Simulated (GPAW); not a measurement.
Runs of GPAW 26.7.0 on Ge3Pd. The structure is cubic, space group Pm-3m (No. 221). The conventional cell has a = 4.142 Å, b = 4.142 Å, c = 4.142 Å, α = 90.00°, β = 90.00°, γ = 90.00°. Around Pd (site symmetry m-3m) lie 12 Ge at 2.93 Å. Ge (site symmetry 4/mmm) has 4 Pd at 2.93 Å and 8 Ge at 2.93 Å as nearest neighbours. The cell comes from a database or a generator and needn't be the stable form of this composition.

| task | level | potentials or basis | cell | optimizer | fmax | max steps | convergence | band path | gap on the mesh (eV) | pressure (GPa) | relaxed volume (Å³/atom) |
| --- | --- | --- | --- | --- | --- | --- | --- | --- | --- | --- | --- |
| relaxation of cell and atoms | PBEsol+D3 | PAW data sets generated in the run's folder for this functional, pw | relaxed | BFGS | 0.02 eV/Å | 60 | density=1e-05 forces=0.0001 | - | none | -0.1 | 16.47 |
| band structure | LDA | the program's PAW data sets (release 1.2.1) made for this functional, pw | as given | - | - | - | - | GXMGRX,MR | - | (a) | - |
| relaxation of cell and atoms | PBEsol+D3(BJ) | PAW data sets generated in the run's folder for this functional, pw | relaxed | BFGS | 0.02 eV/Å | 60 | density=1e-05 forces=0.0001 | - | none | -0.2 | 16.27 |
| band structure | PBEsol | PAW data sets generated in the run's folder for this functional, pw | as given | - | - | - | - | GXMGRX,MR | - | -4.8 | - |
| relaxation of cell and atoms | PBEsol | PAW data sets generated in the run's folder for this functional, pw | relaxed | BFGS | 0.02 eV/Å | 60 | density=1e-05 forces=0.0001 | - | none | 0.0 | (b) |

Alike in all rows: no spin polarisation; k mesh 7 × 7 × 7; cutoff (eV) 600; smearing fermi-dirac 0.05 eV.

Task: Fill in the values left out.

Result: (a) -7.1; (b) 16.86.

Caveats: the real-space grid changes only in steps as the cell moves (some runs); pairwise dispersion overbinds metals, which lowers pressure and volume (some runs).

A k mesh can miss the band edges, and the runs leave out spin-orbit coupling on Ge, Pd.

A gap of «none» marks a metal or a gap under the smearing width.

Not every run made on this cell is shown here.

Wall time of the runs with 4 atoms in the input: LDA band structure, 86 s; PBEsol band structure, 95 s; PBEsol+D3 cell relaxation, 3.4 min; PBEsol cell relaxation, 3.4 min; PBEsol+D3(BJ) cell relaxation, 3.4 min. They ran on one thread of Intel Xeon Platinum 8488C (Sapphire Rapids) or Intel Xeon at 2.5 GHz (Skylake/Cascade Lake). The times give a sense of scale, and aren't a controlled comparison. The hosts were shared with other jobs.
